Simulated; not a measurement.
**C₉H₂₁In: single points with varied inputs**

How do the results and run time of C₉H₂₁In respond when the settings are drawn wide?

The runs use an electronic-structure code, Gaussian basis; the settings change from run to run.

### 1 The molecule

The structure was relaxed beforehand with PBE0-D4 in a triple-zeta def2 set. In takes a core potential in def2 sets; no spin-orbit term is included.

SMILES `C[CH](C)[In]([CH](C)C)[CH](C)C`, 31 atoms, charge 0, spin multiplicity 1.

Atoms are counted from 1 here; the program's logs count them from 0.

Bond lengths: C1–C2 1.524 Å, C1–H11 1.095 Å, C1–H12 1.094 Å, C1–H13 1.099 Å, C2–C3 1.523 Å, C2–In4 2.198 Å, C2–H14 1.095 Å, C3–H15 1.095 Å, C3–H16 1.094 Å, C3–H17 1.099 Å, In4–C5 2.196 Å, In4–C8 2.196 Å, C5–C6 1.521 Å, C5–C7 1.525 Å, C5–H18 1.096 Å, C6–H19 1.093 Å, C6–H20 1.095 Å, C6–H21 1.099 Å and more. Angles: C2–C1–H11 111.8°, C2–C1–H12 112.6°, C2–C1–H13 111.2°, H11–C1–H12 107.4°, H11–C1–H13 106.6°, H12–C1–H13 107.0°, C1–C2–C3 111.0°, C1–C2–In4 110.7°, C1–C2–H14 108.5°, C3–C2–In4 111.7°, C3–C2–H14 108.5°, In4–C2–H14 106.2°, C2–C3–H15 111.7°, C2–C3–H16 112.6°, C2–C3–H17 111.1°, H15–C3–H16 107.4°, H15–C3–H17 106.7°, H16–C3–H17 107.0° and more.

### 2 B97M-V/x2c-TZVPPall

Options: atoms shaken by 0.03 Å.

in.yaml reads:

```yaml
crystal:
  periodic: [false, false, false]
  atoms:
    - {symbol: C, position_ang: [-2.326306, -1.415465, -0.359890]}
    - {symbol: C, position_ang: [-1.323882, -0.767526, -1.207728]}
    - {symbol: C, position_ang: [-2.031838, 0.353730, -2.092250]}
    - {symbol: In, position_ang: [0.353310, 0.140969, 0.029221]}
    - {symbol: C, position_ang: [-0.097962, 1.702560, 1.469715]}
    - {symbol: C, position_ang: [-1.413309, 2.360572, 1.255278]}
    - {symbol: C, position_ang: [0.014840, 1.123056, 2.869341]}
    - {symbol: C, position_ang: [2.294026, -0.638083, -0.282966]}
    - {symbol: C, position_ang: [2.834346, -0.408991, -1.707419]}
    - {symbol: C, position_ang: [2.368490, -2.127034, 0.035994]}
    - {symbol: H, position_ang: [-2.787433, -0.691576, 0.423097]}
    - {symbol: H, position_ang: [-1.877345, -2.215732, 0.331242]}
    - {symbol: H, position_ang: [-3.157790, -1.882496, -0.899002]}
    - {symbol: H, position_ang: [-0.792458, -1.465263, -1.847264]}
    - {symbol: H, position_ang: [-2.415056, 1.104123, -1.496374]}
    - {symbol: H, position_ang: [-1.226196, 0.795671, -2.836157]}
    - {symbol: H, position_ang: [-2.780200, -0.106783, -2.692214]}
    - {symbol: H, position_ang: [0.653485, 2.506818, 1.315161]}
    - {symbol: H, position_ang: [-1.530623, 2.841803, 0.296088]}
    - {symbol: H, position_ang: [-2.287965, 1.690357, 1.354995]}
    - {symbol: H, position_ang: [-1.601703, 3.155424, 1.990042]}
    - {symbol: H, position_ang: [0.965652, 0.669959, 3.086183]}
    - {symbol: H, position_ang: [-0.128625, 1.915334, 3.611612]}
    - {symbol: H, position_ang: [-0.742225, 0.371978, 3.055942]}
    - {symbol: H, position_ang: [3.019023, -0.171369, 0.378717]}
    - {symbol: H, position_ang: [2.137393, -0.887942, -2.475856]}
    - {symbol: H, position_ang: [2.877231, 0.678167, -1.910282]}
    - {symbol: H, position_ang: [3.820929, -0.887887, -1.902058]}
    - {symbol: H, position_ang: [1.668117, -2.735790, -0.601170]}
    - {symbol: H, position_ang: [3.379335, -2.547358, -0.116627]}
    - {symbol: H, position_ang: [2.082868, -2.319447, 1.042368]}
basis:
  gaussian: {orbitals: x2c-TZVPPall}
hamiltonian: {xc: {name: B97M-V}}
```

Run with:

```console
$ dft run in.yaml --threads 11 --pin off --events-out ev --progress --plain --max-ram 120832MiB --backend cuda --devices 0, --max-vram 75GiB
```

Standard output:

```text
Functional definition: B97M-V
  name "B97M-V"
  cite "Mardirossian & Head-Gordon, J. Chem. Phys. 142, 074111 (2015) doi:10.1063/1.4907719"
  cite "Becke, J. Chem. Phys. 107, 8554 (1997) doi:10.1063/1.475007"
  cite "Vydrov & Van Voorhis, J. Chem. Phys. 133, 244103 (2010) doi:10.1063/1.3521275"
  # Of w^i u^j: cxij and so on, Table III.
  parameter cx00 = 1.000
  parameter cx01 = 1.308
  parameter cx02 = 1.901
  parameter cx10 = 0.416
  parameter cx11 = 3.070
  parameter css00 = 1.000
  parameter css02 = -1.855
  parameter css10 = -5.668
  parameter css32 = -20.497
  parameter css42 = -20.364
  parameter cos00 = 1.000
  parameter cos01 = 1.573
  parameter cos03 = -6.298
  parameter cos10 = 2.535
  parameter cos32 = -6.427
  parameter b = 6.0
  parameter c = 0.01
  gx(w, u) = cx00 + cx01*u + cx02*u^2 + (cx10 + cx11*u)*w
  gss(w, u) = css00 + css02*u^2 + css10*w + (css32*w^3 + css42*w^4)*u^2
  gos(w, u) = cos00 + cos01*u + cos03*u^3 + cos10*w + cos32*w^3*u^2
  exchange = spin_sum(e_x_unif_s*gx(b97_w, b97_u_x))
  correlation = spin_sum(e_c_pw_mod_same_spin*gss(b97_w, b97_u_same))
      + integral(e_c_pw_mod_opposite_spin*gos(b97_w_opposite, b97_u_opposite)) + vv10(b, c)
3412 factors; their error is unknown
mean field evaluation 1: about -169647.8989 eV, gradient 1.2e2 eV
mean field evaluation 2: about -169566.8337 eV, gradient 2.0e2 eV
mean field evaluation 4: about -169685.3358 eV, gradient 2.0e1 eV
mean field evaluation 8: about -169686.3498 eV, gradient 5.2e-1 eV
mean field evaluation 16: about -169686.2736 eV, gradient 2.2e-2 eV
mean field -169686.27355597 eV, -6235.8555356947 hartree, gradient 5.4e-5 eV, S^2 0.000000; 0 other end points of the search recorded, 0 dependent functions left out
reference -169686.27365536 eV, -6235.8555393471 hartree; 62, 62 occupied and 571, 571 virtual orbitals, 3412 factors
Total energy: -169686.27365536 eV, -6235.8555393471 hartree
Relativity: scalar
```

Wall time 4.4 s (1 × H100 with 11 threads of AMD EPYC 7R13, shared host); peak host memory 1.4 GiB.

### 3 r2SCAN0/x2c-TZVPPall

Options: finite nuclei, the search for lower states set to off.

in.yaml reads:

```yaml
crystal:
  periodic: [false, false, false]
  atoms:
    - {symbol: C, position_ang: [-2.331434, -1.409774, -0.318799]}
    - {symbol: C, position_ang: [-1.309763, -0.725598, -1.218581]}
    - {symbol: C, position_ang: [-1.975070, 0.316657, -2.107640]}
    - {symbol: In, position_ang: [0.318156, 0.144532, -0.024877]}
    - {symbol: C, position_ang: [-0.109568, 1.705560, 1.459197]}
    - {symbol: C, position_ang: [-1.456027, 2.384743, 1.261269]}
    - {symbol: C, position_ang: [0.012121, 1.117665, 2.861321]}
    - {symbol: C, position_ang: [2.341442, -0.664869, -0.292639]}
    - {symbol: C, position_ang: [2.828828, -0.420135, -1.714666]}
    - {symbol: C, position_ang: [2.365676, -2.150369, 0.042818]}
    - {symbol: H, position_ang: [-2.801227, -0.703098, 0.373137]}
    - {symbol: H, position_ang: [-1.891880, -2.211870, 0.281944]}
    - {symbol: H, position_ang: [-3.142527, -1.858680, -0.909152]}
    - {symbol: H, position_ang: [-0.847591, -1.485141, -1.858563]}
    - {symbol: H, position_ang: [-2.429418, 1.120381, -1.519822]}
    - {symbol: H, position_ang: [-1.273771, 0.780033, -2.808180]}
    - {symbol: H, position_ang: [-2.779989, -0.130270, -2.707868]}
    - {symbol: H, position_ang: [0.683374, 2.452321, 1.334905]}
    - {symbol: H, position_ang: [-1.537473, 2.872917, 0.286462]}
    - {symbol: H, position_ang: [-2.284048, 1.672841, 1.336355]}
    - {symbol: H, position_ang: [-1.629571, 3.154539, 2.026170]}
    - {symbol: H, position_ang: [0.996147, 0.676605, 3.046268]}
    - {symbol: H, position_ang: [-0.147120, 1.887464, 3.628816]}
    - {symbol: H, position_ang: [-0.736536, 0.338837, 3.043443]}
    - {symbol: H, position_ang: [3.001313, -0.135234, 0.402293]}
    - {symbol: H, position_ang: [2.171606, -0.890032, -2.454452]}
    - {symbol: H, position_ang: [2.889678, 0.644397, -1.960732]}
    - {symbol: H, position_ang: [3.831004, -0.843480, -1.869910]}
    - {symbol: H, position_ang: [1.680017, -2.720340, -0.593579]}
    - {symbol: H, position_ang: [3.366734, -2.576709, -0.111675]}
    - {symbol: H, position_ang: [2.089214, -2.350893, 1.082436]}
basis:
  gaussian: {orbitals: x2c-TZVPPall, nuclear_model: gaussian}
hamiltonian: {xc: {name: r2SCAN0}}
scf: {lower_state_search: off}
```

Same command.

Standard output, shortened:

```text
Functional definition: r2SCAN0
  name "r2SCAN0"
  cite "Bursch, Neugebauer, Ehlert & Grimme, J. Chem. Phys. 156, 134105 (2022) doi:10.1063/5.0086040"
  cite "Furness, Kaplan, Ning, Perdew & Sun, J. Phys. Chem. Lett. 11, 8208 (2020) doi:10.1021/acs.jpclett.0c02405"
  cite "Furness, Kaplan, Ning, Perdew & Sun, J. Phys. Chem. Lett. 11, 9248 (2020) doi:10.1021/acs.jpclett.0c03077"
  parent r2scan
[...]
3541 factors; their error is unknown
[...]
mean field -169703.95323563 eV, -6236.5052519384 hartree, gradient 3.2e-6 eV, S^2 0.000000; 0 other end points of the search recorded, 0 dependent functions left out
reference -169703.95325177 eV, -6236.5052525314 hartree; 62, 62 occupied and 571, 571 virtual orbitals, 3541 factors
Total energy: -169703.95325177 eV, -6236.5052525314 hartree
Relativity: scalar
Checks for a lower state left out: stability, starts, cluster_reference, orbital_swaps, neighbouring_geometries, increment
```

It took 2.5 s on 1 × H100 with 11 threads of AMD EPYC 7R13, shared host; peak host memory 1.3 GiB.

### 4 LC-wPBE/def2-TZVPD

This run has unrestricted orbitals.

in.yaml: that of step 3 with these lines changed.

```diff
@@ -35,4 +35,4 @@
 basis:
-  gaussian: {orbitals: x2c-TZVPPall, nuclear_model: gaussian}
-hamiltonian: {xc: {name: r2SCAN0}}
-scf: {lower_state_search: off}
+  gaussian: {orbitals: def2-TZVPD}
+magnetization: {spin_polarized: true, initial_magnetization: 0}
+hamiltonian: {xc: {name: LC-wPBE}}
```

The command is unchanged.

Standard output, shortened:

```text
Functional definition: LC-wPBE
  name "LC-wPBE"
  cite "Vydrov & Scuseria, J. Chem. Phys. 125, 234109 (2006) doi:10.1063/1.2409292"
  cite "Heyd & Scuseria, J. Chem. Phys. 120, 7274 (2004) doi:10.1063/1.1668634"
  cite "Ernzerhof & Perdew, J. Chem. Phys. 109, 3313 (1998) doi:10.1063/1.476928"
  cite "Perdew, Burke & Ernzerhof, Phys. Rev. Lett. 77, 3865 (1996) doi:10.1103/PhysRevLett.77.3865"
  parent pbe
[...]
3068 factors; their error is unknown
1609 factors; integrals over basis functions are off by at most 4.4e-6 eV
[...]
mean field -14847.84671119 eV, -545.6483024042 hartree, gradient 8.3e-5 eV, S^2 0.000000; 0 other end points of the search recorded, 0 dependent functions left out
reference -14847.84671120 eV, -545.6483024048 hartree; 48, 48 occupied and 530, 530 virtual orbitals, 3068 factors
Total energy: -14847.84671120 eV, -545.6483024048 hartree
```

Wall time 3.1 s (1 × H100 with 11 threads of AMD EPYC 7R13, shared host); peak host memory 1.4 GiB.

⟨S²⟩ 0.000.

### 5 B3LYP/def2-SVPD

This run has finite nuclei, the search for lower states set to light.

in.yaml: that of step 4 with these lines changed.

```diff
@@ -35,4 +35,4 @@
 basis:
-  gaussian: {orbitals: def2-TZVPD}
-magnetization: {spin_polarized: true, initial_magnetization: 0}
-hamiltonian: {xc: {name: LC-wPBE}}
+  gaussian: {orbitals: def2-SVPD, nuclear_model: gaussian}
+hamiltonian: {xc: {name: B3LYP}}
+scf: {lower_state_search: light}
```

Launched as before.

Standard output, shortened:

```text
Functional definition: B3LYP
  name "B3LYP"
  cite "Stephens, Devlin, Chabalowski & Frisch, J. Phys. Chem. 98, 11623 (1994) doi:10.1021/j100096a001"
  cite "Becke, Phys. Rev. A 38, 3098 (1988) doi:10.1103/PhysRevA.38.3098"
  cite "Lee, Yang & Parr, Phys. Rev. B 37, 785 (1988) doi:10.1103/PhysRevB.37.785"
  cite "Vosko, Wilk & Nusair, Can. J. Phys. 58, 1200 (1980) doi:10.1139/p80-159"
[...]
3254 factors; their error is unknown
[...]
mean field -14844.76008024 eV, -545.5348708089 hartree, gradient 4.9e-5 eV, S^2 0.000000; 0 other end points of the search recorded, 0 dependent functions left out
reference -14844.76055558 eV, -545.5348882776 hartree; 48, 48 occupied and 332, 332 virtual orbitals, 3254 factors
Total energy: -14844.76055558 eV, -545.5348882776 hartree
```

It took 1.7 s on 1 × H100 with 11 threads of AMD EPYC 7R13, shared host; peak host memory 0.99 GiB.

### 6 SVWN5/def2-mTZVP

Options: atoms shaken by 0.08 Å, a grid of angular degree 23.

in.yaml reads:

```yaml
crystal:
  periodic: [false, false, false]
  atoms:
    - {symbol: C, position_ang: [-2.444134, -1.523218, -0.230991]}
    - {symbol: C, position_ang: [-1.280050, -0.899576, -1.198235]}
    - {symbol: C, position_ang: [-1.925772, 0.471421, -2.098918]}
    - {symbol: In, position_ang: [0.250660, 0.242831, 0.031085]}
    - {symbol: C, position_ang: [-0.015679, 1.809008, 1.469131]}
    - {symbol: C, position_ang: [-1.477039, 2.482819, 1.242021]}
    - {symbol: C, position_ang: [0.003656, 1.179064, 2.681272]}
    - {symbol: C, position_ang: [2.388380, -0.603129, -0.358071]}
    - {symbol: C, position_ang: [2.696316, -0.270250, -1.574388]}
    - {symbol: C, position_ang: [2.496654, -2.120399, -0.062259]}
    - {symbol: H, position_ang: [-2.722883, -0.820988, 0.440733]}
    - {symbol: H, position_ang: [-1.912885, -2.111624, 0.182360]}
    - {symbol: H, position_ang: [-3.132194, -1.831332, -0.897278]}
    - {symbol: H, position_ang: [-0.903397, -1.486376, -1.871287]}
    - {symbol: H, position_ang: [-2.307060, 1.205265, -1.533780]}
    - {symbol: H, position_ang: [-1.282618, 0.728101, -2.852291]}
    - {symbol: H, position_ang: [-2.634139, -0.116458, -2.743226]}
    - {symbol: H, position_ang: [0.676357, 2.482906, 1.399294]}
    - {symbol: H, position_ang: [-1.494315, 2.901007, 0.348900]}
    - {symbol: H, position_ang: [-2.172610, 1.637563, 1.258666]}
    - {symbol: H, position_ang: [-1.722644, 3.237373, 2.016326]}
    - {symbol: H, position_ang: [0.946630, 0.660737, 2.967454]}
    - {symbol: H, position_ang: [-0.122384, 1.849914, 3.718693]}
    - {symbol: H, position_ang: [-0.923247, 0.348623, 3.075648]}
    - {symbol: H, position_ang: [3.089406, -0.235768, 0.364250]}
    - {symbol: H, position_ang: [2.086264, -0.874398, -2.300133]}
    - {symbol: H, position_ang: [2.896568, 0.682379, -1.873830]}
    - {symbol: H, position_ang: [3.903246, -0.924095, -1.975599]}
    - {symbol: H, position_ang: [1.764486, -2.683326, -0.635079]}
    - {symbol: H, position_ang: [3.351089, -2.662157, -0.067820]}
    - {symbol: H, position_ang: [1.998155, -2.461752, 1.163452]}
basis:
  gaussian: {orbitals: def2-mTZVP, final_grid: {core_spheres: 8, valence_spheres: 7, degree: 23}}
hamiltonian: {xc: {name: SVWN5}}
```

Run with:

```console
$ dft run in.yaml --threads 11 --pin off --events-out ev --progress --plain --max-ram 120832MiB --backend cpu
```

Standard output:

```text
Functional definition: SVWN5
  name "SVWN5"
  cite "Dirac, Proc. Camb. Phil. Soc. 26, 376 (1930) doi:10.1017/S0305004100016108"
  cite "Slater, Phys. Rev. 81, 385 (1951) doi:10.1103/PhysRev.81.385"
  cite "Vosko, Wilk & Nusair, Can. J. Phys. 58, 1200 (1980) doi:10.1139/p80-159"
  exchange = slater_x
  correlation = vwn5_c
2944 factors; their error is unknown
mean field evaluation 1: about -14681.3936 eV, gradient 1.6e2 eV
mean field evaluation 2: about -14461.9448 eV, gradient 2.9e2 eV
mean field evaluation 4: about -14737.1305 eV, gradient 4.7e1 eV
mean field evaluation 8: about -14743.1322 eV, gradient 1.1e0 eV
mean field evaluation 16: about -14742.9711 eV, gradient 1.2e-2 eV
mean field -14742.97113696 eV, -541.7941961387 hartree, gradient 6.7e-5 eV, S^2 0.000000; 0 other end points of the search recorded, 0 dependent functions left out
reference -14742.97118909 eV, -541.7941980542 hartree; 48, 48 occupied and 222, 222 virtual orbitals, 2944 factors
Total energy: -14742.97118909 eV, -541.7941980542 hartree
```

Run time: 1.1 s. Hardware: 11 threads of AMD EPYC 7R13, shared host; peak memory 0.64 GiB.

### 7 wB97M-V/def2-mTZVP

Options: multiplicity 3, restricted open-shell orbitals, relativity set to scalar.

in.yaml reads:

```yaml
crystal:
  periodic: [false, false, false]
  atoms:
    - {symbol: C, position_ang: [-2.331434, -1.409774, -0.318799]}
    - {symbol: C, position_ang: [-1.309763, -0.725598, -1.218581]}
    - {symbol: C, position_ang: [-1.975070, 0.316657, -2.107640]}
    - {symbol: In, position_ang: [0.318156, 0.144532, -0.024877]}
    - {symbol: C, position_ang: [-0.109568, 1.705560, 1.459197]}
    - {symbol: C, position_ang: [-1.456027, 2.384743, 1.261269]}
    - {symbol: C, position_ang: [0.012121, 1.117665, 2.861321]}
    - {symbol: C, position_ang: [2.341442, -0.664869, -0.292639]}
    - {symbol: C, position_ang: [2.828828, -0.420135, -1.714666]}
    - {symbol: C, position_ang: [2.365676, -2.150369, 0.042818]}
    - {symbol: H, position_ang: [-2.801227, -0.703098, 0.373137]}
    - {symbol: H, position_ang: [-1.891880, -2.211870, 0.281944]}
    - {symbol: H, position_ang: [-3.142527, -1.858680, -0.909152]}
    - {symbol: H, position_ang: [-0.847591, -1.485141, -1.858563]}
    - {symbol: H, position_ang: [-2.429418, 1.120381, -1.519822]}
    - {symbol: H, position_ang: [-1.273771, 0.780033, -2.808180]}
    - {symbol: H, position_ang: [-2.779989, -0.130270, -2.707868]}
    - {symbol: H, position_ang: [0.683374, 2.452321, 1.334905]}
    - {symbol: H, position_ang: [-1.537473, 2.872917, 0.286462]}
    - {symbol: H, position_ang: [-2.284048, 1.672841, 1.336355]}
    - {symbol: H, position_ang: [-1.629571, 3.154539, 2.026170]}
    - {symbol: H, position_ang: [0.996147, 0.676605, 3.046268]}
    - {symbol: H, position_ang: [-0.147120, 1.887464, 3.628816]}
    - {symbol: H, position_ang: [-0.736536, 0.338837, 3.043443]}
    - {symbol: H, position_ang: [3.001313, -0.135234, 0.402293]}
    - {symbol: H, position_ang: [2.171606, -0.890032, -2.454452]}
    - {symbol: H, position_ang: [2.889678, 0.644397, -1.960732]}
    - {symbol: H, position_ang: [3.831004, -0.843480, -1.869910]}
    - {symbol: H, position_ang: [1.680017, -2.720340, -0.593579]}
    - {symbol: H, position_ang: [3.366734, -2.576709, -0.111675]}
    - {symbol: H, position_ang: [2.089214, -2.350893, 1.082436]}
basis:
  gaussian: {orbitals: def2-mTZVP}
magnetization: {spin_polarized: false, initial_magnetization: 2}
hamiltonian: {xc: {name: wB97M-V}, pseudopotentials: {relativity: scalar}}
```

Launched as before.

Standard output, shortened:

```text
Functional definition: wB97M-V
  name "wB97M-V"
  cite "Mardirossian & Head-Gordon, J. Chem. Phys. 144, 214110 (2016) doi:10.1063/1.4952647"
  cite "Becke, J. Chem. Phys. 107, 8554 (1997) doi:10.1063/1.475007"
  cite "Vydrov & Van Voorhis, J. Chem. Phys. 133, 244103 (2010) doi:10.1063/1.3521275"
  # Of w^i u^j: cxij and so on, Table III.
[...]
  gx(w, u) = 1 - cx + cx01*u + cx10*w
  gss(w, u) = css00 + css04*u^4 + css10*w + css20*w^2 + css43*w^4*u^3
  gos(w, u) = cos00 + cos10*w + (cos20 + cos21*u)*w^2 + (cos60 + cos61*u)*w^6
[...]
      + integral(e_c_pw_mod_opposite_spin*gos(b97_w_opposite, b97_u_opposite)) + vv10(b, c)
2978 factors; their error is unknown
808 factors; integrals over basis functions are off by at most 5.4e-6 eV
[...]
mean field -14843.90260735 eV, -545.5033592616 hartree, gradient 1.6e-5 eV, S^2 2.000000; 4 other end points of the search recorded, 0 dependent functions left out
reference -14843.90270643 eV, -545.5033629025 hartree; 49, 47 occupied and 221, 223 virtual orbitals, 2978 factors
Total energy: -14843.90270643 eV, -545.5033629025 hartree
Relativity: scalar
```

Run time: 81 s. Hardware: 11 threads of AMD EPYC 7R13, shared host; peak memory 4.1 GiB.

### 8 rPW86-PBE/def2-SVPD

Set apart from the defaults: charge -1, multiplicity 2, restricted open-shell orbitals.

in.yaml: that of step 7 with these lines changed.

```diff
@@ -35,4 +35,6 @@
 basis:
-  gaussian: {orbitals: def2-mTZVP}
-magnetization: {spin_polarized: false, initial_magnetization: 2}
-hamiltonian: {xc: {name: wB97M-V}, pseudopotentials: {relativity: scalar}}
+  gaussian: {orbitals: def2-SVPD}
+total_charge: -1
+magnetization: {spin_polarized: false, initial_magnetization: 1}
+hamiltonian: {xc: {name: rPW86-PBE}}
+output: {forces: true}
```

Run with:

```console
$ dft run in.yaml --threads 11 --pin off --events-out ev --progress --plain --max-ram 120832MiB --backend cuda --devices 0, --max-vram 75GiB
```

Standard output, shortened:

```text
Functional definition: rPW86-PBE
  name "rPW86-PBE"
  cite "Murray, Lee & Langreth, J. Chem. Theory Comput. 5, 2754 (2009) doi:10.1021/ct900365q"
  cite "Perdew, Burke & Ernzerhof, Phys. Rev. Lett. 77, 3865 (1996) doi:10.1103/PhysRevLett.77.3865"
  parent pbe
[...]
3218 factors; their error is unknown
[...]
mean field -14870.61761115 eV, -546.4851175431 hartree, gradient 5.4e-6 eV, S^2 0.750000; 8 other end points of the search recorded, 0 dependent functions left out
[...]
reference -14870.61784499 eV, -546.4851261367 hartree; 49, 48 occupied and 331, 332 virtual orbitals, 3218 factors
Total energy: -14870.61784499 eV, -546.4851261367 hartree
Atom 0 at    -2.331434    -1.409774    -0.318799 Å, force     0.010744    -0.140881    -0.098573 eV/Å
Atom 1 at    -1.309763    -0.725598    -1.218581 Å, force    -0.169272     0.052203     0.093227 eV/Å
[...]
Atom 21 at     0.996147     0.676605     3.046268 Å, force     0.308715    -0.188689     0.037752 eV/Å
Atom 22 at    -0.147120     1.887464     3.628816 Å, force    -0.076250     0.508452     0.555744 eV/Å
Atom 23 at    -0.736536     0.338837     3.043443 Å, force    -0.242975    -0.353224     0.012980 eV/Å
Atom 24 at     3.001313    -0.135234     0.402293 Å, force     0.254776     0.217988     0.281378 eV/Å
Atom 25 at     2.171606    -0.890032    -2.454452 Å, force    -0.276514    -0.140495    -0.289842 eV/Å
Atom 26 at     2.889678     0.644397    -1.960732 Å, force    -0.072435     0.325677    -0.056938 eV/Å
Atom 27 at     3.831004    -0.843480    -1.869910 Å, force     0.613464    -0.300985    -0.139576 eV/Å
Atom 28 at     1.680017    -2.720340    -0.593579 Å, force    -0.290103    -0.219043    -0.222993 eV/Å
Atom 29 at     3.366734    -2.576709    -0.111675 Å, force     0.586110    -0.324521    -0.128895 eV/Å
Atom 30 at     2.089214    -2.350893     1.082436 Å, force    -0.148659    -0.036438     0.314239 eV/Å
Dipole moment:    -0.049143    -0.127460     0.112230 e Å
```

It took 10 s on 1 × H100 with 11 threads of AMD EPYC 7R13, shared host; peak host memory 1.4 GiB.

Largest force 0.757 eV/Å.

[end of part 1 of 2]
